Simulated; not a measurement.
# AlGaAs2: sliding across a plane

The task, for AlGaAs2: slide the crystal rigidly across a (0 1 -1) plane.

Program: an electronic-structure code. Level of theory: DFT LDA, scalar-relativistic, plane waves, PAW. These are calculated values, not measurements.

1 further run of the same task is left out (it didn't finish). Runs told in other sessions of the task aren't counted.

## 1. The structure to begin with

The structure is trigonal, space group R3m (No. 160). The conventional cell has a = 4.011 Å, b = 4.011 Å, c = 19.638 Å, α = 90.00°, β = 90.00°, γ = 120.00°. Around Al (site symmetry 3m) lie 4 As at 2.45 to 2.46 Å. Ga (site symmetry 3m) has 4 As at 2.46 Å in its first shell of neighbours. As (site symmetry 3m) is surrounded by 1 Al at 2.46 Å and 3 Ga at 2.46 Å. As (site symmetry 3m) has 3 Al at 2.45 Å and 1 Ga at 2.46 Å in its first shell of neighbours.

As a file:

```
CELL_PARAMETERS angstrom
2.00566 -3.47391 0.00000
2.00566 -1.15797 -6.54588
10.02831 3.47391 0.00000
ATOMIC_POSITIONS crystal
Al 0.33301 0.00072 0.33325
Al 0.66635 0.00072 0.66659
Al 0.99968 0.00072 0.99992
Ga 0.66684 0.49961 0.16671
Ga 0.00017 0.49961 0.50004
Ga 0.33351 0.49961 0.83338
As 0.16646 0.62547 0.04161
As 0.49979 0.62547 0.37495
As 0.83313 0.62547 0.70828
As 0.83369 0.12419 0.20842
As 0.16703 0.12419 0.54176
As 0.50036 0.12419 0.87509
```

It goes back to an entry of the Materials Project, which need not be the stable form.

The cell is taken as given, not relaxed at this level.

## 2. The undisturbed cell

input.yaml reads:

```yaml
crystal:
  lattice:
    - [2.0056614335, -3.4739075056, 0.0]
    - [2.0056614335, -1.1579691685, -6.5458783057]
    - [10.0283071675, 3.4739075056, 0.0]
  atoms:
    - { symbol: Al, position: [0.33301184, 0.00072336, 0.33325296] }
    - { symbol: Al, position: [0.6663451733, 0.00072336, 0.6665862933] }
    - { symbol: Al, position: [0.9996785067, 0.00072336, 0.9999196267] }
    - { symbol: Ga, position: [0.6668386, 0.49961315, 0.16670965] }
    - { symbol: Ga, position: [0.0001719333, 0.49961315, 0.5000429833] }
    - { symbol: Ga, position: [0.3335052667, 0.49961315, 0.8333763167] }
    - { symbol: As, position: [0.1664589867, 0.62546728, 0.0416147467] }
    - { symbol: As, position: [0.49979232, 0.62546728, 0.37494808] }
    - { symbol: As, position: [0.8331256533, 0.62546728, 0.7082814133] }
    - { symbol: As, position: [0.8336919067, 0.12419321, 0.2084229767] }
    - { symbol: As, position: [0.16702524, 0.12419321, 0.54175631] }
    - { symbol: As, position: [0.5003585733, 0.12419321, 0.8750896433] }
basis:
  ecutwfc: 420
kpoints:
  mp_grid: { grid: [7, 4, 3] }
hamiltonian:
  xc: lda
scf:
  occupations: { method: gaussian, width: 0.05 }
output:
  forces: true
  stress: true
  eigenvalues: true
  write_density: true
  write_potential: true
  elf: true
  volumetric_format: npy
```

Command:

```bash
> dft run input.yaml --threads 2 --pin off --max-ram 5120MiB --backend cpu --events-out ev --progress --plain --runs-dir out
```

Output:

```text
Warning: crystal.symmetry: narrowed to the stabiliser of the k-point mesh — unitary ops 6 → 3; excluded 3 operations that carry a point of the 7×4×3 mesh (shift [0, 0, 0]) off the mesh (the run samples exactly the mesh kpoints.mp_grid names, as under crystal.symmetry.detect: false, and its converged state has the mesh's symmetry, not the crystal's; ε∞, the Born charges and the force constants of a linear response (`dielectric:` by the response, `phonons.method: dfpt`) are averaged over those of the crystal's operations that the state keeps within a tolerance, where `mesh_tensors`, `unaveraged_element` or `gamma_mean_max_change_ev_ang2` stands beside them; a row that `dielectric.field_direction` solves alone is averaged likewise, with nothing beside; a Γ-centred mesh of equal divisions is mapped onto itself by every operation and keeps the whole group, as does a half-shifted one under kpoints.further_shifts: images)
Warning: RAYON_NUM_THREADS=2 ignored (pool sized by the plan → 2); use --threads N
Engine: dft, aarch64-unknown-linux-gnu
Pseudopotentials: kind: paw
Pseudopotential: Al, paw, valence charge 3, recommended cutoff 420 eV (normal), Al.paw
Pseudopotential: Ga, paw, valence charge 13, recommended cutoff 420 eV (normal), Ga.paw
Pseudopotential: As, paw, valence charge 15, recommended cutoff 420 eV (normal), As.paw
Functional definition: SPW92
  exchange = slater_x
  correlation = pw_c
Crystal: 12 atoms, lattice volume = 273.650 Å³
Basis set: ecut = 420 eV, 5331 PW (Γ)
Bands: 83, of which v1, the nominal top of the filled ones, is band 69 counted from 1 (68 counted from 0)
Symmetry: 3 space group operations
k-points: 43 of 84 (time reversal used)
Non-local potential: Al, projectors of the file, l = 0: 2, l = 1: 2, l = 2: 1
Non-local potential: Ga, projectors of the file, l = 0: 2, l = 1: 2, l = 2: 3, l = 3: 1
Non-local potential: As, projectors of the file, l = 0: 2, l = 1: 2, l = 2: 3, l = 3: 1
PAW form: soft (Blöchl's): semilocal exchange-correlation on the pseudo side does not see the compensation charge
PAW frozen core: Al, regenerated for the run's functional, and the local potential with it (the file was generated under x = pbe(κ = 0.804, μ = 0.2195149727645171), c = pbe(β = 0.06672455060314922))
PAW frozen core: Ga, regenerated for the run's functional, and the local potential with it (the file was generated under x = pbe(κ = 0.804, μ = 0.2195149727645171), c = pbe(β = 0.06672455060314922))
PAW frozen core: As, regenerated for the run's functional, and the local potential with it (the file was generated under x = pbe(κ = 0.804, μ = 0.2195149727645171), c = pbe(β = 0.06672455060314922))
PAW one-centre angular grid: Al, 110 points (default); XC on 64 Gauss nodes
PAW one-centre angular grid: Ga, 590 points (default); XC on 64 Gauss nodes
PAW one-centre angular grid: As, 590 points (default); XC on 64 Gauss nodes
Initial density: superposition of atomic densities (neutral atoms: chi_scale 0, normalization atom), corrected by the library's trained network
Initial wavefunctions: pseudopotential atomic-orbital guess
Functional: x = slater, c = lda
SCF iter   1: F=—  HF=-41306.277787 eV  |F-HF|=—  |Δ(HF+E_count)|=         —  Δρ=4.61e-3  dr2=4.86e-2  ethr=1.77e-3  ⟨swp⟩=6.4  Hψ=13507  notcnv=0  defer=19
preconditioner: auto → Resta (q_TF=auto, 2.434 Å⁻¹)  ε∞=3.6  [insulator: Δε(μ)=0.646 eV  Ē_g=12.394 eV  σ=0.050 eV  W_gap=1.00  n_scr=70 (ndim 8)  ℏωp=19.8 eV  f_vac=0.039  D(μ)=0.00/eV (n_scr^D=0)  ε∞_Penn≈3.6]
SCF iter   2: F=—  HF=-41306.261736 eV  |F-HF|=—  |Δ(HF+E_count)|=   1.61e-2  Δρ=2.62e-3  dr2=1.22e-2  ethr=3.52e-5  ⟨swp⟩=1.5  Hψ=4227  notcnv=0  defer=90
SCF iter   3: F=—  HF=-41306.260169 eV  |F-HF|=—  |Δ(HF+E_count)|=   1.57e-3  Δρ=5.96e-4  dr2=9.99e-4  ethr=8.83e-6  ⟨swp⟩=2.0  Hψ=4908  notcnv=0  defer=90
SCF iter   4: F=—  HF=-41306.259856 eV  |F-HF|=—  |Δ(HF+E_count)|=   3.13e-4  Δρ=2.35e-4  dr2=1.65e-4  ethr=7.24e-7  ⟨swp⟩=2.0  Hψ=4942  notcnv=0  defer=90
SCF iter   5: F=—  HF=-41306.259783 eV  |F-HF|=—  |Δ(HF+E_count)|=   7.29e-5  Δρ=7.97e-5  dr2=2.18e-5  ethr=1.19e-7  ⟨swp⟩=2.0  Hψ=4803  notcnv=0  defer=90
SCF iter   6: F=—  HF=-41306.259848 eV  |F-HF|=—  |Δ(HF+E_count)|=   6.54e-5  Δρ=1.42e-5  dr2=8.01e-7  ethr=1.58e-8  ⟨swp⟩=2.0  Hψ=4102  notcnv=0  defer=95
SCF iter   7: F=-41306.259848 eV  HF=-41306.259849 eV  |F-HF|=7.51e-8  |Δ(HF+E_count)|=   9.08e-8  Δρ=4.32e-6  dr2=5.94e-8  ethr=7.25e-11  ⟨swp⟩=14.0  Hψ=32375  notcnv=0
SCF 1 converged in 7 iterations: F = -41306.259848 eV  dr2 = 5.94e-8
  Residual-converged pass: ⟨swp⟩=1.0  Hψ=3741  notcnv=0  max |occ|·‖R‖ = 7.0e-9 eV (tolerance 1.0e-8 eV)  dr2=5.94e-8  dr2_onsite=9.32e-8  max |Δocc| = 8.2e-35
SCF converged after 7 iterations
Free energy (F): -41306.259848 eV
Harris-Foulkes:  -41306.259849 eV  (|F-HF|=7.51e-8)
Internal energy: -41306.259848 eV  (E = F + TS)
E sigma→0 (E₀):  -41306.259848 eV
Fermi energy:    7.251940 eV
--- Per-component energies (eV) ---
  E_band       = -1820.374571
  E_kinetic    = 1041.182812
  E_local      = -19247.682919  (includes V_loc(G=0)·N_el)
  E_nonlocal   = -2677.755286
  E_hartree    = 9850.993805
  E_xc         = -798.045991
  E_vxc        = -741.181827  (∫ρ·V_xc dr)
  E_paw        = -17593.213895  (= ΣΔE_a)
  E_vpaw       = 103.079287  (= ΣTr[D̂ρ^β])
  E_aug_tail   = -0.000398  (compensation charges beyond the density's cutoff)
  E_ewald      = -11899.541945
  E_core_change = 17.803970  (= ΣΔE_core)
  E_smearing   = -0.000000  (= −TS)
  E_closure    = 0.000000  (closes the sum)
  Σ components = -41306.259848   (vs F -41306.259848, Δ=0.00e0)
--- Forces (eV/Å), atoms counted from 1 ---
  atom   1  Al    -0.00092441    -0.00006221    -0.02066261
  atom   2  Al    -0.00092441    -0.00006221    -0.02066261
  atom   3  Al    -0.00092441    -0.00006221    -0.02066261
  atom   4  Ga    -0.00093367     0.00004471     0.01608898
  atom   5  Ga    -0.00093367     0.00004471     0.01608898
  atom   6  Ga    -0.00093367     0.00004471     0.01608898
  atom   7  As     0.00109291    -0.00003178     0.05810626
  atom   8  As     0.00109291    -0.00003178     0.05810626
  atom   9  As     0.00109291    -0.00003178     0.05810626
  atom  10  As     0.00076346     0.00004860    -0.05353278
  atom  11  As     0.00076346     0.00004860    -0.05353278
  atom  12  As     0.00076346     0.00004860    -0.05353278
  max |Σ_I F_I| component: 5.13e-6 eV/Å
--- Stress (GPa, compression-positive) ---
       -2.058621      -0.021344      -0.011205
       -0.021344      -2.036871      -0.002498
       -0.011205      -0.002498      -2.012345
  P = ⅓ Tr σ = -2.0359 GPa (-20.359 kbar)
--- Band table (eV; the first three rows and the last of 43) ---
  k-point 0: bands = ["-28.0904", "-28.0904", "-28.0904", "-28.0904", "-28.0894", "-28.0894", "-28.0676", "-28.0671", "-28.0671", "-28.0667", "-28.0667", "-28.0664", "-28.0656", "-28.0656", "-28.0656", "-27.9350", "-27.9344", "-27.9344", "-27.9232", "-27.9232", "-27.9228", "-27.9225", "-27.9225", "-27.9225", "-27.9049", "-27.9049", "-27.9049", "-27.9048", "-27.9038", "-27.9038", "-7.8382", "-7.8382", "-7.8204", "-7.7775", "-7.7775", "-7.7722", "-7.7721", "-7.7542", "-7.7542", "-7.7185", "-7.7185", "-7.7089", "-7.7085", "-7.7047", "-7.7047", "-5.4113", "-4.4153", "-4.4153", "-3.8236", "-3.3658", "-3.3658", "0.7954", "1.0445", "1.0445", "2.6743", "2.6743", "3.1735", "3.1735", "5.1628", "5.1628", "5.2629", "5.2629", "5.5201", "5.5201", "5.9079", "5.9083", "6.8812", "6.9066", "6.9072", "7.5945", "8.6678", "9.1814", "9.1814", "9.6297", "9.6297", "10.8640", "10.8643", "10.8678", "10.9123", "10.9123", "11.5036", "11.5038", "12.4033"]
  k-point 1: bands = ["-28.0905", "-28.0904", "-28.0904", "-28.0902", "-28.0898", "-28.0891", "-28.0676", "-28.0673", "-28.0670", "-28.0668", "-28.0666", "-28.0664", "-28.0656", "-28.0656", "-28.0656", "-27.9349", "-27.9347", "-27.9343", "-27.9233", "-27.9230", "-27.9229", "-27.9225", "-27.9225", "-27.9225", "-27.9049", "-27.9049", "-27.9049", "-27.9046", "-27.9042", "-27.9035", "-7.8473", "-7.8264", "-7.8209", "-7.7793", "-7.7755", "-7.7746", "-7.7690", "-7.7616", "-7.7502", "-7.7209", "-7.7144", "-7.7105", "-7.7083", "-7.7071", "-7.7023", "-5.2899", "-4.9407", "-3.8378", "-3.7491", "-3.5569", "-3.4042", "0.8281", "0.8832", "1.0686", "1.8023", "3.5428", "3.7133", "4.0364", "4.3669", "4.9902", "5.0446", "5.1923", "5.4395", "5.5942", "5.7576", "6.0429", "6.0912", "6.6181", "6.6827", "8.7137", "9.0954", "9.3368", "9.3374", "9.4520", "9.8607", "10.4781", "10.6270", "11.2413", "11.2866", "11.3495", "11.4307", "11.9233", "12.0399"]
  k-point 2: bands = ["-28.0904", "-28.0904", "-28.0904", "-28.0904", "-28.0894", "-28.0894", "-28.0676", "-28.0671", "-28.0671", "-28.0667", "-28.0667", "-28.0664", "-28.0656", "-28.0656", "-28.0656", "-27.9350", "-27.9344", "-27.9344", "-27.9232", "-27.9232", "-27.9228", "-27.9225", "-27.9225", "-27.9225", "-27.9049", "-27.9049", "-27.9049", "-27.9048", "-27.9038", "-27.9038", "-7.8390", "-7.8379", "-7.8211", "-7.7779", "-7.7766", "-7.7722", "-7.7721", "-7.7542", "-7.7542", "-7.7185", "-7.7184", "-7.7089", "-7.7085", "-7.7047", "-7.7047", "-5.2543", "-4.4288", "-4.1576", "-4.1459", "-3.7408", "-3.3242", "0.9450", "1.2486", "1.4648", "2.2315", "2.4187", "3.5964", "3.8811", "4.8233", "4.9782", "5.0202", "5.1870", "5.7003", "6.0047", "6.0052", "6.0168", "6.0829", "6.7218", "6.7223", "8.1904", "8.5747", "8.7390", "8.9934", "9.1413", "9.6547", "9.9070", "10.9609", "11.1674", "11.1677", "11.2342", "11.4947", "11.5909", "11.5912"]
  k-point 42: bands = ["-28.0905", "-28.0905", "-28.0900", "-28.0895", "-28.0892", "-28.0892", "-28.0670", "-28.0670", "-28.0669", "-28.0665", "-28.0665", "-28.0665", "-28.0659", "-28.0659", "-28.0659", "-27.9343", "-27.9343", "-27.9342", "-27.9231", "-27.9231", "-27.9230", "-27.9228", "-27.9227", "-27.9227", "-27.9048", "-27.9047", "-27.9043", "-27.9039", "-27.9037", "-27.9036", "-7.8458", "-7.8445", "-7.8438", "-7.7759", "-7.7754", "-7.7749", "-7.7527", "-7.7517", "-7.7511", "-7.7201", "-7.7195", "-7.7154", "-7.7088", "-7.7038", "-7.7031", "-3.8266", "-3.7610", "-3.6596", "-3.6157", "-3.6028", "-3.2002", "0.7089", "0.7911", "0.8314", "1.6700", "1.7297", "1.7520", "3.4315", "3.4639", "4.1223", "4.3720", "4.5413", "4.5681", "4.6830", "4.7327", "4.7807", "5.5542", "5.6217", "5.7013", "8.5105", "8.6335", "9.2162", "9.3538", "9.5658", "9.6783", "9.7261", "10.8728", "11.1672", "11.3653", "11.8776", "12.2512", "12.4104", "12.4247"]
```

It took 64 s on 2 threads of Arm Neoverse V2, shared host; peak memory 0.94 GiB.

Density in a lattice plane of the grid's cell (edges 6.94 and 10.61 Å, at 0.000 of the third edge), which holds Al and Ga.

Values in e/Å³, 12 rows by 8 columns:
```
 0.16  0.16  0.06  0.04  0.09  0.13  0.10  0.10
 0.06  0.06  0.04  0.06  0.21  0.19  0.05  0.03
 0.05  0.03  0.02  0.06  0.50  0.81  0.16  0.05
 0.19  0.18  0.06  0.07  0.43  1.34  0.27  0.11
 0.38  1.43  0.42  0.28  0.58  0.29  0.10  0.08
 0.15  0.68  0.51  0.65 46.84  0.55  0.06  0.03
 0.08  0.14  0.10  0.12  0.50  0.25  0.06  0.04
 0.19  0.18  0.05  0.03  0.06  0.06  0.04  0.06
 0.51  0.84  0.16  0.05  0.05  0.03  0.02  0.07
 0.44  1.34  0.26  0.13  0.21  0.17  0.07  0.08
 0.27  0.29  0.10  0.08  0.38  1.44  0.44  0.19
 0.06  0.15  0.05  0.03  0.16  0.67  0.52  0.28
```
Columns run along the first of these edges and rows up along the second, over one cell in 8 and 12 even steps from the bottom left corner. Atoms in the plane (fractional): Al at (0.00, 1.00), Ga at (0.50, 0.50).

ELF in the same plane.

Values, 12 rows by 8 columns:
```
0.31 0.40 0.16 0.07 0.22 0.37 0.33 0.30
0.16 0.12 0.05 0.11 0.48 0.44 0.09 0.04
0.10 0.04 0.01 0.19 0.68 0.70 0.52 0.12
0.69 0.59 0.19 0.17 0.67 0.59 0.63 0.31
0.80 0.65 0.66 0.30 0.31 0.62 0.33 0.20
0.56 0.63 0.68 0.31 0.35 0.28 0.10 0.05
0.23 0.45 0.34 0.25 0.26 0.27 0.13 0.07
0.69 0.60 0.10 0.03 0.13 0.11 0.04 0.13
0.69 0.73 0.53 0.11 0.09 0.03 0.01 0.21
0.69 0.60 0.60 0.26 0.48 0.52 0.19 0.20
0.78 0.79 0.34 0.17 0.72 0.63 0.70 0.55
0.24 0.24 0.10 0.04 0.50 0.62 0.71 0.80
```
Columns run along the first of these edges and rows up along the second, over one cell in 8 and 12 even steps from the bottom left corner. Atoms in the plane (fractional): Al at (0.00, 1.00), Ga at (0.50, 0.50).

Both are smooth fields of the valence electrons: close to the nuclei they are not physical.

Maxima of ELF outside the ion cores: 0.92 on the Al–As line, 1.1 Å from Al; 0.77 on the As–Ga line, 1.1 Å from As.

The cell is repeated 3 times, 12 atoms in all. Reference values: F = -41306.2598 eV; pressure -2.04 GPa; largest force 0.058 eV/Å; gap on the mesh 0.69 eV.

## 3. Variant: accuracy low, ecutwfc left out

Changes to input.yaml since step 2:

```diff
@@ -18,4 +18,2 @@
     - { symbol: As, position: [0.5003585733, 0.12419321, 0.8750896433] }
-basis:
-  ecutwfc: 420
 kpoints:
@@ -28,7 +26,4 @@
   forces: true
+  eigenvalues: true
   stress: true
-  eigenvalues: true
-  write_density: true
-  write_potential: true
-  elf: true
-  volumetric_format: npy
+accuracy: low
```

Command:

```bash
> dft run input.yaml --threads 2 --pin off --max-ram 5120MiB --backend cpu --events-out ev --progress --plain --runs-dir out
```

Output, cut to the lines that bear on the results:

```text
Warning: crystal.symmetry: narrowed to the stabiliser of the k-point mesh — unitary ops 6 → 3; excluded 3 operations that carry a point of the 7×4×3 mesh (shift [0, 0, 0]) off the mesh (the run samples exactly the mesh kpoints.mp_grid names, as under crystal.symmetry.detect: false, and [...]
Warning: RAYON_NUM_THREADS=2 ignored (pool sized by the plan → 2); use --threads N
[...]
[... 3 set-up lines as earlier in the session ...]
[...]
  atom   2  Al    -0.00092441    -0.00006221    -0.02066233
  atom   3  Al    -0.00092441    -0.00006221    -0.02066233
  atom   4  Ga    -0.00093369     0.00004469     0.01608936
  atom   5  Ga    -0.00093369     0.00004469     0.01608936
  atom   6  Ga    -0.00093369     0.00004469     0.01608936
  atom   7  As     0.00109290    -0.00003175     0.05810552
  atom   8  As     0.00109290    -0.00003175     0.05810552
[...]
--- Stress (GPa, compression-positive) ---
       -2.058619      -0.021344      -0.011205
       -0.021344      -2.036869      -0.002498
       -0.011205      -0.002498      -2.012344
  P = ⅓ Tr σ = -2.0359 GPa (-20.359 kbar)
--- Band table (eV; the first three rows and the last of 43) ---
[...]
```

Run time: 40 s. Hardware: 2 threads of Arm Neoverse V2, shared host; peak memory 0.95 GiB.

| run | ending | energy change | pressure (GPa) | gap (eV) | force (eV/Å) | cycles | time |
| --- | --- | --- | --- | --- | --- | --- | --- |
| step 2 | converged | 0 | -2.0 | 0.69 | 0.06 | 7 | 64 s |
| variant | converged | 0.0 meV/atom | -2.0 | 0.69 | 0.06 | 7 | 40 s |

The changed keys (accuracy and ecutwfc) make no visible difference here (energy 0.0 meV/atom).

## 4. The scan: sliding across a plane

The cut lies on the cell's a–b face, a (0 1 -1) plane of area 26.67 Å², between layers 1.28 Å apart (As below, Ga above); the cell is 10.3 Å thick. Vector c is tilted by f times 0·a + 1·b (length 6.943 Å) with the atoms' Cartesian places fixed: one unrelaxed fault per cell.

## 5. Point f = 0.167

input.yaml reads:

```yaml
crystal:
  lattice:
    - [2.0056614335, -3.4739075056, 0.0]
    - [2.0056614335, -1.1579691685, -6.5458783057]
    - [10.3626509285, 3.2808740452, -1.0911979136]
  atoms:
    - { symbol: Al, position: [0.33301184, -0.0374681034, 0.22910296] }
    - { symbol: Al, position: [0.6663451733, -0.0930347701, 0.5624362933] }
    - { symbol: Al, position: [0.9996785067, -0.1486014368, 0.8957696267] }
    - { symbol: Ga, position: [0.6668386, 0.4891844563, 0.06255965] }
    - { symbol: Ga, position: [0.0001719333, 0.4336177897, 0.3958929833] }
    - { symbol: Ga, position: [0.3335052667, 0.378051123, 0.7292263167] }
    - { symbol: As, position: [0.1664589867, 0.4691919067, 0.9374647467] }
    - { symbol: As, position: [0.49979232, 0.5803252401, 0.27079808] }
    - { symbol: As, position: [0.8331256533, 0.5247585734, 0.6041314133] }
    - { symbol: As, position: [0.8336919067, 0.1068109048, 0.1042729767] }
    - { symbol: As, position: [0.16702524, 0.0512442381, 0.43760631] }
    - { symbol: As, position: [0.5003585733, -0.0043224285, 0.7709396433] }
basis:
  ecutwfc: 420
kpoints:
  mp_grid: { grid: [7, 4, 3] }
hamiltonian:
  xc: lda
scf:
  occupations: { method: gaussian, width: 0.05 }
output:
  forces: true
  stress: true
  eigenvalues: true
```

Command:

```bash
> dft run input.yaml --threads 2 --pin off --max-ram 5120MiB --backend cpu --events-out ev --progress --plain --runs-dir out
```

Output, cut to the lines that bear on the results:

```text
Warning: RAYON_NUM_THREADS=2 ignored (pool sized by the plan → 2); use --threads N
[...]
[... 5 set-up lines as earlier in the session ...]
[...]
Crystal: 12 atoms, lattice volume = 273.650 Å³
[...]
  atom   5  Ga    -0.10087309    -0.10610205     0.32714140
  atom   6  Ga    -0.38035502    -0.15701751     0.18296702
  atom   7  As     0.63049405    -3.31127879    -1.12163840
  atom   8  As    -0.16230295     0.06437886    -0.05843966
[...]
--- Stress (GPa, compression-positive) ---
       -3.748060       0.411141       2.289998
        0.411141       2.668253       1.535848
        2.289998       1.535848      -0.624673
  P = ⅓ Tr σ = -0.5682 GPa (-5.682 kbar)
--- Band table (eV; the first three rows and the last of 43) ---
[...]
```

It took 44 s on 2 threads of Arm Neoverse V2, shared host; peak memory 0.95 GiB.

## 6. f = 0.333

input.yaml reads:

```yaml
crystal:
  lattice:
    - [2.0056614335, -3.4739075056, 0.0]
    - [2.0056614335, -1.1579691685, -6.5458783057]
    - [10.6967941233, 3.0879563817, -2.1817412393]
  atoms:
    - { symbol: Al, position: [0.33301184, -0.0756366566, 0.22910296] }
    - { symbol: Al, position: [0.6663451733, -0.1867366566, 0.5624362933] }
    - { symbol: Al, position: [0.9996785067, -0.2978366566, 0.8957696267] }
    - { symbol: Ga, position: [0.6668386, 0.4787620187, 0.06255965] }
    - { symbol: Ga, position: [0.0001719333, 0.3676620187, 0.3958929833] }
    - { symbol: Ga, position: [0.3335052667, 0.2565620187, 0.7292263167] }
    - { symbol: As, position: [0.1664589867, 0.3130102799, 0.9374647467] }
    - { symbol: As, position: [0.49979232, 0.5352102799, 0.27079808] }
    - { symbol: As, position: [0.8331256533, 0.4241102799, 0.6041314133] }
    - { symbol: As, position: [0.8336919067, 0.0894390269, 0.1042729767] }
    - { symbol: As, position: [0.16702524, -0.0216609731, 0.43760631] }
    - { symbol: As, position: [0.5003585733, -0.1327609731, 0.7709396433] }
basis:
  ecutwfc: 420
kpoints:
  mp_grid: { grid: [7, 4, 3] }
hamiltonian:
  xc: lda
scf:
  occupations: { method: gaussian, width: 0.05 }
output:
  forces: true
  stress: true
  eigenvalues: true
```

Command:

```bash
> dft run input.yaml --threads 2 --pin off --max-ram 5120MiB --backend cpu --events-out ev --progress --plain --runs-dir out
```

Output, cut to the lines that bear on the results:

```text
[...]
SCF converged after 9 iterations
Free energy (F): -41302.243708 eV
[...]
E sigma→0 (E₀):  -41302.241153 eV
Entropy (-TS):   -0.005109 eV (-0.426 meV/atom)
Fermi energy:    7.422204 eV
[...]
--- Forces (eV/Å), atoms counted from 1 ---
  atom   1  Al    -0.11956317     0.56454640     0.19248852
  atom   2  Al    -0.13215771     0.08131821     0.01960179
  atom   3  Al    -0.46988203    -0.82634634    -0.67148240
[...]
  atom   5  Ga     0.05694179     0.04813335    -0.01423361
  atom   6  Ga    -0.27678129     0.02180110     0.08888713
  atom   7  As    -0.92669338    -2.54689290     0.43336764
  atom   8  As     0.40311797     0.20688807    -0.01516115
[...]
--- Stress (GPa, compression-positive) ---
        0.949440       1.760726       0.715190
        1.760727       1.351398      -0.576851
        0.715190      -0.576851       0.907097
  P = ⅓ Tr σ = 1.0693 GPa (10.693 kbar)
--- Band table (eV; the first three rows and the last of 43) ---
[...]
```

Wall time 46 s (2 threads of Arm Neoverse V2, shared host); peak memory 0.95 GiB.

(Part 1 of 3 ends here.)
